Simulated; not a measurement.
# C₃H₆ClNSi: a spread of methods and bases, part 2 of 2

Gaussian basis; the settings change from run to run. Earlier steps stand in the parts before.

### 6 wB97/def2-TZVP

Options: density fitting with cc-pVTZ-jkfit.

The input, in.yaml:

```yaml
crystal:
  periodic: [false, false, false]
  atoms:
    - {symbol: C, position_ang: [-1.208101, -0.578539, 0.995958]}
    - {symbol: Si, position_ang: [-0.186952, 0.005392, -0.431074]}
    - {symbol: C, position_ang: [1.630242, -0.293767, -0.262395]}
    - {symbol: Cl, position_ang: [-0.875308, -0.832255, -2.173281]}
    - {symbol: C, position_ang: [-0.449648, 1.835561, -0.609419]}
    - {symbol: N, position_ang: [-0.597001, 2.975580, -0.683465]}
    - {symbol: H, position_ang: [-1.101554, -1.658700, 1.120288]}
    - {symbol: H, position_ang: [-2.263448, -0.351274, 0.835559]}
    - {symbol: H, position_ang: [-0.884774, -0.088543, 1.918044]}
    - {symbol: H, position_ang: [2.168478, 0.093373, -1.129321]}
    - {symbol: H, position_ang: [1.831214, -1.364447, -0.179879]}
    - {symbol: H, position_ang: [2.013755, 0.202316, 0.632984]}
basis:
  gaussian: {orbitals: def2-TZVP, fitting: {mean_field: cc-pVTZ-jkfit}}
hamiltonian: {xc: {name: wB97}}
output: {forces: true}
```

Command:

```
> dft run in.yaml --threads 4 --pin off --events-out ev --progress --plain --max-ram 10444MiB
```

The log of the run, cut to the lines that bear on the results:

```text
Functional definition: wB97
  name "wB97"
  cite "Chai & Head-Gordon, J. Chem. Phys. 128, 084106 (2008) doi:10.1063/1.2834918"
  cite "Becke, J. Chem. Phys. 107, 8554 (1997) doi:10.1063/1.475007"
[...]
  # The coefficients of nought are those of the uniform gas.
[...]
      + integral(e_c_pw_opposite_spin*poly(b97_u_opposite, 1, cos1, cos2, cos3, cos4))
738 factors; integrals over basis functions are off by at most 5.5e-1 eV
738 factors; integrals over basis functions are off by at most 1.7e-5 eV
[...]
mean field -25102.56318898 eV, -922.5021820665 hartree, gradient 2.6e-5 eV, S^2 0.000000; 0 other end points of the search recorded, 0 dependent functions left out
[...]
reference -25102.56317762 eV, -922.5021816492 hartree; 31, 31 occupied and 203, 203 virtual orbitals, 738 factors
Total energy: -25102.56317762 eV, -922.5021816492 hartree
[...]
Atom 2 at     1.630242    -0.293767    -0.262395 Å, force    -0.061599    -0.001762    -0.001875 eV/Å
Atom 3 at    -0.875308    -0.832255    -2.173281 Å, force     0.035567     0.030673     0.087155 eV/Å
Atom 4 at    -0.449648     1.835561    -0.609419 Å, force    -0.039010     0.263487    -0.027805 eV/Å
Atom 5 at    -0.597001     2.975580    -0.683465 Å, force     0.011949    -0.081403     0.008191 eV/Å
Atom 6 at    -1.101554    -1.658700     1.120288 Å, force    -0.007613    -0.013148     0.010995 eV/Å
Atom 7 at    -2.263448    -0.351274     0.835559 Å, force    -0.018792    -0.000511     0.003113 eV/Å
Atom 8 at    -0.884774    -0.088543     1.918044 Å, force    -0.002467    -0.000121     0.013092 eV/Å
Atom 9 at     2.168478     0.093373    -1.129321 Å, force     0.014747     0.002831    -0.011749 eV/Å
Atom 10 at     1.831214    -1.364447    -0.179879 Å, force     0.015223    -0.010883     0.000859 eV/Å
Atom 11 at     2.013755     0.202316     0.632984 Å, force     0.011241     0.001196     0.006970 eV/Å
Dipole moment:     0.261540    -0.701395     0.431099 e Å
```

It took 6.5 s on 4 threads of Arm Neoverse V2, shared host.

Largest force 0.268 eV/Å, dipole 4.15 D.

### 7 wB97/aug-cc-pVTZ

This run has the search for lower states set to full.

in.yaml, as its differences from that of step 6:

```diff
@@ -16,4 +16,4 @@
 basis:
-  gaussian: {orbitals: def2-TZVP, fitting: {mean_field: cc-pVTZ-jkfit}}
+  gaussian: {orbitals: aug-cc-pVTZ}
 hamiltonian: {xc: {name: wB97}}
-output: {forces: true}
+scf: {lower_state_search: full}
```

Launched as before.

The log of the run, cut to the lines that bear on the results:

```text
Functional definition: wB97
  name "wB97"
  cite "Chai & Head-Gordon, J. Chem. Phys. 128, 084106 (2008) doi:10.1063/1.2834918"
  cite "Becke, J. Chem. Phys. 107, 8554 (1997) doi:10.1063/1.475007"
[...]
  # The coefficients of nought are those of the uniform gas.
[...]
      + integral(e_c_pw_opposite_spin*poly(b97_u_opposite, 1, cos1, cos2, cos3, cos4))
1858 factors; their error is unknown
938 factors; integrals over basis functions are off by at most 4.0e-5 eV
[...]
mean field -25102.66921815 eV, -922.5060785667 hartree, gradient 2.6e-5 eV, S^2 0.000000; 0 other end points of the search recorded, 0 dependent functions left out
reference -25102.66919874 eV, -922.5060778533 hartree; 31, 31 occupied and 391, 391 virtual orbitals, 1858 factors
Total energy: -25102.66919874 eV, -922.5060778533 hartree
```

It took 18 s on 4 threads of Arm Neoverse V2, shared host; peak memory 1.8 GiB.

### 8 r2SCAN/def2-mTZVP

Options: relativity set to none.

in.yaml, as its differences from that of step 7:

```diff
@@ -16,4 +16,4 @@
 basis:
-  gaussian: {orbitals: aug-cc-pVTZ}
-hamiltonian: {xc: {name: wB97}}
-scf: {lower_state_search: full}
+  gaussian: {orbitals: def2-mTZVP}
+hamiltonian: {xc: {name: r2SCAN}, pseudopotentials: {relativity: none}}
+output: {forces: true}
```

Launched as before.

The log of the run, cut to the lines that bear on the results:

```text
Functional definition: r2SCAN
  name "r2SCAN"
  cite "Furness, Kaplan, Ning, Perdew & Sun, J. Phys. Chem. Lett. 11, 8208 (2020) doi:10.1021/acs.jpclett.0c02405"
  cite "Furness, Kaplan, Ning, Perdew & Sun, J. Phys. Chem. Lett. 11, 9248 (2020) doi:10.1021/acs.jpclett.0c03077"
  parent r2scan
[...]
1397 factors; their error is unknown
[...]
mean field -25098.48771172 eV, -922.3524110397 hartree, gradient 3.3e-5 eV, S^2 0.000000; 0 other end points of the search recorded, 0 dependent functions left out
[...]
reference -25098.48772436 eV, -922.3524115044 hartree; 31, 31 occupied and 107, 107 virtual orbitals, 1397 factors
Total energy: -25098.48772436 eV, -922.3524115044 hartree
Atom 0 at    -1.208101    -0.578539     0.995958 Å, force     0.013178     0.004545    -0.016645 eV/Å
Atom 1 at    -0.186952     0.005392    -0.431074 Å, force     0.045946     0.175927     0.143252 eV/Å
Atom 2 at     1.630242    -0.293767    -0.262395 Å, force    -0.021610     0.001192    -0.001193 eV/Å
Atom 3 at    -0.875308    -0.832255    -2.173281 Å, force    -0.114455    -0.166835    -0.295927 eV/Å
Atom 4 at    -0.449648     1.835561    -0.609419 Å, force     0.118725    -0.862406     0.072867 eV/Å
Atom 5 at    -0.597001     2.975580    -0.683465 Å, force    -0.124189     0.953196    -0.064431 eV/Å
Atom 6 at    -1.101554    -1.658700     1.120288 Å, force    -0.040538    -0.021008     0.050453 eV/Å
Atom 7 at    -2.263448    -0.351274     0.835559 Å, force    -0.030822    -0.025082     0.050625 eV/Å
Atom 8 at    -0.884774    -0.088543     1.918044 Å, force    -0.035831    -0.021557     0.045774 eV/Å
Atom 9 at     2.168478     0.093373    -1.129321 Å, force     0.061660    -0.015825     0.009630 eV/Å
Atom 10 at     1.831214    -1.364447    -0.179879 Å, force     0.067173    -0.010223     0.002686 eV/Å
Atom 11 at     2.013755     0.202316     0.632984 Å, force     0.060764    -0.011923     0.002909 eV/Å
Dipole moment:     0.269833    -0.684751     0.453582 e Å
```

Run time: 3.3 s. Hardware: 4 threads of Arm Neoverse V2, shared host.

Largest force 0.963 eV/Å, dipole 4.15 D.

### 9 SPW92/aug-cc-pVTZ

Set apart from the defaults: multiplicity 3, restricted open-shell orbitals, atoms shaken by 0.08 Å, a point charge of 1.00 e beside it.

The input, in.yaml:

```yaml
crystal:
  periodic: [false, false, false]
  atoms:
    - {symbol: C, position_ang: [-1.096082, -0.578280, 0.763025]}
    - {symbol: Si, position_ang: [-0.168627, 0.038006, -0.472428]}
    - {symbol: C, position_ang: [1.570630, -0.294569, -0.208867]}
    - {symbol: Cl, position_ang: [-0.944358, -0.767493, -2.103296]}
    - {symbol: C, position_ang: [-0.405502, 1.817537, -0.627542]}
    - {symbol: N, position_ang: [-0.437010, 2.940411, -0.601890]}
    - {symbol: H, position_ang: [-1.050233, -1.655912, 1.038404]}
    - {symbol: H, position_ang: [-2.276568, -0.364611, 0.554443]}
    - {symbol: H, position_ang: [-0.891736, -0.067055, 1.896656]}
    - {symbol: H, position_ang: [2.204569, 0.064679, -1.095587]}
    - {symbol: H, position_ang: [1.810438, -1.327915, -0.106151]}
    - {symbol: H, position_ang: [2.107175, 0.237546, 0.510706]}
basis:
  gaussian: {orbitals: aug-cc-pVTZ, point_charges: [{charge: 1.00, position_ang: [7.090, 0.423, 0.538]}]}
magnetization: {spin_polarized: false, initial_magnetization: 2}
hamiltonian: {xc: {name: SPW92}}
```

Launched as before.

The log of the run, cut to the lines that bear on the results:

```text
Functional definition: SPW92
  name "SPW92"
  cite "Dirac, Proc. Camb. Phil. Soc. 26, 376 (1930) doi:10.1017/S0305004100016108"
  cite "Slater, Phys. Rev. 81, 385 (1951) doi:10.1103/PhysRev.81.385"
  cite "Perdew & Wang, Phys. Rev. B 45, 13244 (1992) doi:10.1103/PhysRevB.45.13244"
[...]
1858 factors; their error is unknown
[...]
a density is far from that of the atoms, so the factors are made again for it
2450 factors; integrals over basis functions are off by at most 1.0e-3 eV
mean field -24981.90344912 eV, -918.0680184128 hartree, gradient 3.9e-6 eV, S^2 2.000000; 0 other end points of the search recorded, 0 dependent functions left out
reference -24981.90352722 eV, -918.0680212828 hartree; 32, 30 occupied and 390, 392 virtual orbitals, 2450 factors
Total energy: -24981.90352722 eV, -918.0680212828 hartree
```

Run time: 2 min. Hardware: 4 threads of Arm Neoverse V2, shared host; peak memory 3.3 GiB.

### 10 BCCD(T)/STO-3G

Options: charge +1, multiplicity 2.

The input, in.yaml:

```yaml
crystal:
  periodic: [false, false, false]
  atoms:
    - {symbol: C, position_ang: [-1.208101, -0.578539, 0.995958]}
    - {symbol: Si, position_ang: [-0.186952, 0.005392, -0.431074]}
    - {symbol: C, position_ang: [1.630242, -0.293767, -0.262395]}
    - {symbol: Cl, position_ang: [-0.875308, -0.832255, -2.173281]}
    - {symbol: C, position_ang: [-0.449648, 1.835561, -0.609419]}
    - {symbol: N, position_ang: [-0.597001, 2.975580, -0.683465]}
    - {symbol: H, position_ang: [-1.101554, -1.658700, 1.120288]}
    - {symbol: H, position_ang: [-2.263448, -0.351274, 0.835559]}
    - {symbol: H, position_ang: [-0.884774, -0.088543, 1.918044]}
    - {symbol: H, position_ang: [2.168478, 0.093373, -1.129321]}
    - {symbol: H, position_ang: [1.831214, -1.364447, -0.179879]}
    - {symbol: H, position_ang: [2.013755, 0.202316, 0.632984]}
basis:
  gaussian: {orbitals: STO-3G}
total_charge: 1
magnetization: {spin_polarized: true, initial_magnetization: 1}
hamiltonian: {xc: {name: HF}}
correlation: {method: bccd_t}
```

Launched as before.

The log of the run, cut to the lines that bear on the results:

```text
Functional definition: HF
  name "HF"
  cite "Fock, Z. Phys. 61, 126 (1930) doi:10.1007/BF01340294"
  parent pbe
[...]
554 factors; integrals over basis functions are off by at most 5.1e-5 eV
[...]
mean field -24745.72014083 eV, -909.3884419240 hartree, gradient 2.3e-6 eV, S^2 0.784479; 16 other end points of the search recorded, 0 dependent functions left out
determinant -24745.72014083 eV, -909.3884419240 hartree, with singles and doubles -24755.16814586 eV, -909.7356497046 hartree
determinant -24745.67780417 eV, -909.3868860804 hartree, with singles and doubles -24754.62551866 eV, -909.7157085230 hartree
determinant -24745.16634134 eV, -909.3680901681 hartree, with singles and doubles -24753.52678512 eV, -909.6753308101 hartree
determinant -24745.10070076 eV, -909.3656779211 hartree, with singles and doubles -24754.69762238 eV, -909.7183582858 hartree
[...]
determinant -24745.67780417 eV, -909.3868860804 hartree, with singles and doubles -24754.86539326 eV, -909.7245237517 hartree
determinant -24745.10070076 eV, -909.3656779211 hartree, with singles and doubles -24755.04335517 eV, -909.7310637315 hartree
determinant -24744.79535678 eV, -909.3544567369 hartree, with singles and doubles -24755.01745002 eV, -909.7301117347 hartree
14 core orbitals not correlated: weight in the atoms' cores, before any rotation towards them, 0.999 or more for the frozen orbitals, at most 0.000 for the correlated occupied ones
reference -24745.72014083 eV, -909.3884419240 hartree; 17, 16 occupied and 13, 14 virtual orbitals, 554 factors
second order -7.93100150 eV of doubles, -0.00000000 eV of singles
cycle   1  -9.46277297 eV  change   -1.0e-2 eV  update   2.9e-2
[...]
cycle  11  -9.44706449 eV  change   -4.5e-7 eV  update   1.5e-5
perturbative correction -0.12254798 eV, -0.0045035553 hartree
Total energy: -24755.28975330 eV, -909.7401186958 hartree
```

It took 8.5 s on 4 threads of Arm Neoverse V2, shared host.

⟨S²⟩ 0.784.

### 11 All runs side by side

| level | charge | multiplicity | geometry | functions | energy (eV) | time |
| --- | --- | --- | --- | --- | --- | --- |
| B2PLYP/def2-mTZVP | 0 | 1 | shaken | 138 | -25081.822 | 2.6 s |
| wPBEh/STO-3G | 0 | 1 | shaken, point charge | 44 | -24802.124 | 0.85 s |
| r2SCAN50/cc-pVTZ | 0 | 1 | relaxed | 272 | -25098.116 | 9 s |
| wB97X-V/def2-TZVPP | 0 | 1 | scaled | 292 | -25098.628 | 67 s |
| wB97/def2-TZVP | 0 | 1 | relaxed | 234 | -25102.563 | 6.5 s |
| wB97/aug-cc-pVTZ | 0 | 1 | relaxed | 422 | -25102.669 | 18 s |
| r2SCAN/def2-mTZVP | 0 | 1 | relaxed | 138 | -25098.488 | 3.3 s |
| SPW92/aug-cc-pVTZ | 0 | 3 | shaken, point charge | 422 | -24981.904 | 2 min |
| BCCD(T)/STO-3G | 1 | 2 | relaxed | 44 | -24755.290 | 8.5 s |

### 12 Results

This closing draws on all 2 parts.

```
                                         quantity                     value
                                             runs                         9
                                         quickest      wPBEh/STO-3G, 0.85 s
                                          slowest  SPW92/aug-cc-pVTZ, 2 min
spread of total energies, same state and geometry                    4.6 eV
                  dipole, same state and geometry            4.15 to 4.21 D
```

**Reading.** SPW92/aug-cc-pVTZ took 139 times as long as wPBEh/STO-3G. The jobs differ in tasks and options as well as level. The totals spread over 5 eV; they can't be compared across methods or bases. At the PBE0-D4/def2-TZVP geometry and in the same state, runs without warnings or point charges leave forces up to 1.69 eV/Å (r2SCAN50/cc-pVTZ), against 6.6 eV/Å where the atoms were moved. At that geometry and state the dipole changes by 2 % between the lowest and highest value.
